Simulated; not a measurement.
Crystal: TaNbCN.

```
CELL_PARAMETERS angstrom
1.58245 0.91363 5.19178
-1.58245 0.91363 5.19178
0.00000 -1.82726 5.19178
ATOMIC_POSITIONS crystal
Ta 0.25590 0.25590 0.25590
Nb 0.74245 0.74245 0.74245
N 0.50393 0.50393 0.50393
C 0.99772 0.99772 0.99772
```

The cell comes from a database or a generator and needn't be the stable form of this composition.

```yaml
Program: an electronic-structure code
Task: relaxation of cell and atoms
Functional: PBEsol
Dispersion: D4
Potentials_or_basis: built-in PAW
Cutoff: "420 eV (not typed: the program's choice for these potentials)"
k_mesh: 10 × 10 × 10
Occupations: fermi-dirac, width 0.05 eV
Spin: no spin polarisation
```

At the start: volume 11.26 Å³/atom.

**Question.** Where does the relaxation end?

**Answer.** It ends after 9 steps and the volume is 10.73 Å³/atom (-4.7 %); space group R3m (No. 160, to 0.05 Å).

The path:
```tsv
step	energy change (eV)	largest force (eV/Å)	volume (Å³)
1	0.0000	0.2142	45.04
2	-0.0754	0.0925	41.81
3	-0.1037	0.0715	43.02
4	-0.1042	0.0358	42.94
5	-0.1042	0.0308	42.93
6	-0.1043	0.0083	42.93
7	-0.1004	0.0088	42.93
8	-0.1004	0.0064	42.91
9	-0.1004	0.0064	42.91
```

Final structure:
```yaml
crystal:
  lattice:
    - [1.55929, 0.90026, 5.09491]
    - [-1.55929, 0.90026, 5.09491]
    - [0.00000, -1.80051, 5.09491]
  atoms:
    - { symbol: Ta, position: [0.25522, 0.25522, 0.25522] }
    - { symbol: Nb, position: [0.74383, 0.74383, 0.74383] }
    - { symbol: N, position: [0.50230, 0.50230, 0.50230] }
    - { symbol: C, position: [0.99866, 0.99866, 0.99866] }
```

Caveat: the plane-wave basis is chosen anew once the cell has moved, so the energies of steps on either side of that aren't comparable; the pressure holds a Pulay correction of +0.4 GPa for the finite cutoff; pairwise dispersion overbinds metals, which lowers pressure and volume; the PAW data sets come from PBE, with cores solved anew for the run's functional, which leaves a small shift of forces and pressure.

Time and hardware: the PBEsol+D4 cell relaxation behind this (4 atoms in its input) took 30 s of wall time on 2 threads of Intel Xeon 6975P-C (Granite Rapids), with a peak memory of 0.5 GiB. Launch command: `dft run input.yaml --threads 2 --pin off --max-ram 5632MiB --backend cpu --events-out ev --progress --plain --runs-dir out`. The host was shared with other jobs. The program was a development build.
